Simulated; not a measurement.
# Ti2O3: levels at named points

Aim: the gap, band edges and levels at named points of Ti2O3.

Program: an electronic-structure code. Level of theory: DFT PBEsol, scalar-relativistic, plane waves, PAW. These are calculated values, not measurements.

That is the level of the relaxation; later steps name their own.

**The experiment to reproduce.**

Measured properties of corundum-type $\mathrm{Ti_2O_3}$

The values concern the trigonal corundum phase ($\alpha$-$\mathrm{Ti_2O_3}$, $R\bar{3}c$), which is insulating at room temperature and turns metallic gradually on heating, without a structural transition or magnetic ordering [1].

X-ray diffraction on a commercial powder at room temperature gives $a = 5.146$ Å and $c = 13.636$ Å for the hexagonal cell; the pattern also shows other $\mathrm{TiO}_x$ phases [2]. A bulk value quoted from earlier work is $c = 13.61$ Å [3]. The short Ti–Ti pair along $c$ measures 2.578 Å at room temperature, also from earlier work [1].

Temperature-dependent diffraction on films grown by pulsed-laser deposition on $\alpha$-$\mathrm{Al_2O_3}$ (0001) gives linear expansion coefficients along $c$ of $(1.70 \pm 0.11) \times 10^{-5}$ K$^{-1}$ for growth at 500 °C and $(1.86 \pm 0.17) \times 10^{-5}$ K$^{-1}$ for growth at 1000 °C [3]. The two agree within their uncertainties, but both films have a longer $c$ axis than the bulk [3].

Optical conductivity shows a gap of 0.2 eV, quoted from earlier work [1]. Other earlier experiments are quoted as giving about 0.1 eV [3, 4], among them electrical and optical measurements at room temperature [4]. The way the gap is read may account for part of the difference. Since the gap closes on heating, a room-temperature value should lie below the zero-kelvin one.

Ellipsometry on an epitaxial film about 300 nm thick on $\mathrm{Al_2O_3}$ (0001) places the $a_{1g}$–$e_g^{\pi}$ interband transition at 0.85 eV, and Gaussian fitting of the film's UV–visible absorption places the O $2p$–$e_g^{\pi}$ transition at 4.78 eV [4]. Both assignments rest on a proposed band scheme [4].

Valence-band photoemission in the insulating phase at room temperature shows a main Ti $3d$ peak about 0.68 eV below the Fermi level, some 0.8 eV wide, and a broader satellite near 2.43 eV [1]. Core-level photoemission on the commercial powder puts Ti $2p_{3/2}$ at 458.4 eV, assigned to $\mathrm{Ti^{3+}}$ [2]; this energy is, however, typical of $\mathrm{Ti^{4+}}$ as in $\mathrm{TiO_2}$, and should not be taken as characteristic of $\mathrm{Ti^{3+}}$ in $\mathrm{Ti_2O_3}$.

In X-ray absorption, the Ti K edge of a $\mathrm{Ti_2O_3}$ reference powder lies about 3 eV below that of $\mathrm{TiO_2}$ (rutile, anatase) [5].

Sources

[1] "The $c$-axis dimer and its electronic break-up: the insulator-to-metal transition in Ti$_2$O$_3$" (2017, arXiv:1710.08771)
[2] "Anomalous electrochemical capacitance in Mott insulator titanium sesquioxide" (2022, arXiv:2208.09436)
[3] "Metallic ground states of undoped Ti2O3 films induced by elongated c-axis lattice constant" (2020, doi:10.1038/s41598-020-79182-5)
[4] "Electronic-reconstruction-enhanced hydrogen evolution catalysis in oxide polymorphs" (2019, doi:10.1038/s41467-019-11124-w)
[5] "Redox Dynamics of Active VOx Sites Promoted by TiOx during Oxidative Dehydrogenation of Ethanol Detected by Operando Quick XAS" (2022, doi:10.1021/jacsau.2c00027)

The values used for the comparison:

“The c-axis dimer and its electronic break-up: the insulator-to-metal transition in Ti2O3”, 2017, arxiv:1710.08771 quotes, for a bulk crystal of Ti2O3: band gap 0.2 eV (optical).

From “Metallic ground states of undoped Ti2O3 films induced by elongated c-axis lattice constant”, 2020, pmc:7747712, for a bulk crystal of Ti2O3 at 300 K: lattice constant c 13.61 Å.

The runs below are set against these values where they give the same quantity.

### Step 1. The system as given

The structure is trigonal, space group R-3c (No. 167). The conventional cell has a = 5.130 Å, b = 5.130 Å, c = 13.854 Å, α = 90.00°, β = 90.00°, γ = 120.00°. Around Ti (site symmetry 3) lie 6 O at 1.98 to 2.14 Å. O (site symmetry 2) is surrounded by 4 Ti at 1.98 to 2.14 Å.

Structure file:

```cif
data_structure
_symmetry_space_group_name_H-M 'R-3c:H'
_symmetry_Int_Tables_number 167
_cell_length_a 5.1304
_cell_length_b 5.1304
_cell_length_c 13.8545
_cell_angle_alpha 90.000
_cell_angle_beta 90.000
_cell_angle_gamma 120.000
_cell_volume 315.80
loop_
_atom_site_label
_atom_site_type_symbol
_atom_site_symmetry_multiplicity
_atom_site_Wyckoff_symbol
_atom_site_fract_x
_atom_site_fract_y
_atom_site_fract_z
_atom_site_occupancy
Ti1 Ti 12 c 0.66667 0.33333 0.18929 1
O1 O 18 e 0.63593 0.66667 0.41667 1
```

### Step 2. Quick check of gap, pressure and forces

Contents of input.yaml:

```yaml
crystal:
  lattice:
    - [2.56517698, 1.48100562, 4.61815148]
    - [-2.56517698, 1.48100562, 4.61815148]
    - [0.0, -2.96201124, 4.61815148]
  atoms:
    - { symbol: Ti, position: [0.35596, 0.35596, 0.35596] }
    - { symbol: Ti, position: [0.14404, 0.14404, 0.14404] }
    - { symbol: Ti, position: [0.64404, 0.64404, 0.64404] }
    - { symbol: Ti, position: [0.85596, 0.85596, 0.85596] }
    - { symbol: O, position: [0.5526, 0.9474, 0.25] }
    - { symbol: O, position: [0.25, 0.5526, 0.9474] }
    - { symbol: O, position: [0.9474, 0.25, 0.5526] }
    - { symbol: O, position: [0.4474, 0.0526, 0.75] }
    - { symbol: O, position: [0.75, 0.4474, 0.0526] }
    - { symbol: O, position: [0.0526, 0.75, 0.4474] }
basis:
  ecutwfc: 420
kpoints:
  mp_grid: { grid: [6, 6, 6] }
hamiltonian:
  xc: pbesol
scf:
  occupations: { method: gaussian, width: 0.1 }
output:
  forces: true
  stress: true
  eigenvalues: true
```

Started as:

```console
$ dft run input.yaml --threads 4 --pin off --max-ram 10240MiB --backend cpu --events-out ev --progress --plain --runs-dir out
```

Output, shortened:

```text
[...]
SCF converged after 8 iterations
Free energy (F): -13274.905079 eV
[...]
E sigma→0 (E₀):  -13274.891186 eV
Entropy (-TS):   -0.027787 eV (-2.779 meV/atom)
Fermi energy:    13.368732 eV
[...]
--- Forces (eV/Å), atoms counted from 1 ---
  atom   1  Ti    -0.00000000     0.00000000    -1.22205551
  atom   2  Ti     0.00000000    -0.00000000     1.22205551
  atom   3  Ti     0.00000000    -0.00000000     1.22205551
  atom   4  Ti    -0.00000000     0.00000000    -1.22205551
  atom   5  O     -0.02892024     0.00000000    -0.00000000
  atom   6  O      0.01446012    -0.02504566    -0.00000000
  atom   7  O      0.01446012     0.02504566     0.00000000
  atom   8  O      0.02892024    -0.00000000     0.00000000
[...]
--- Stress (GPa, compression-positive) ---
       -7.487623       0.000000      -0.000000
        0.000000      -7.487623      -0.000000
       -0.000000      -0.000000      -8.696713
  P = ⅓ Tr σ = -7.8907 GPa (-78.907 kbar)
--- Band table (eV; the first three rows and the last of 32) ---
[...]
```

Run time: 3.9 s. Hardware: 4 threads of Intel Xeon at 2.70GHz, shared host; peak memory 0.56 GiB.

The probe gives pressure -7.9 GPa, largest force 1.22 eV/Å, gap on this mesh none (metal). With stress or forces this large, a rough relaxation on a coarse mesh goes ahead of the careful one.

(Part 1 of 4 ends here.)
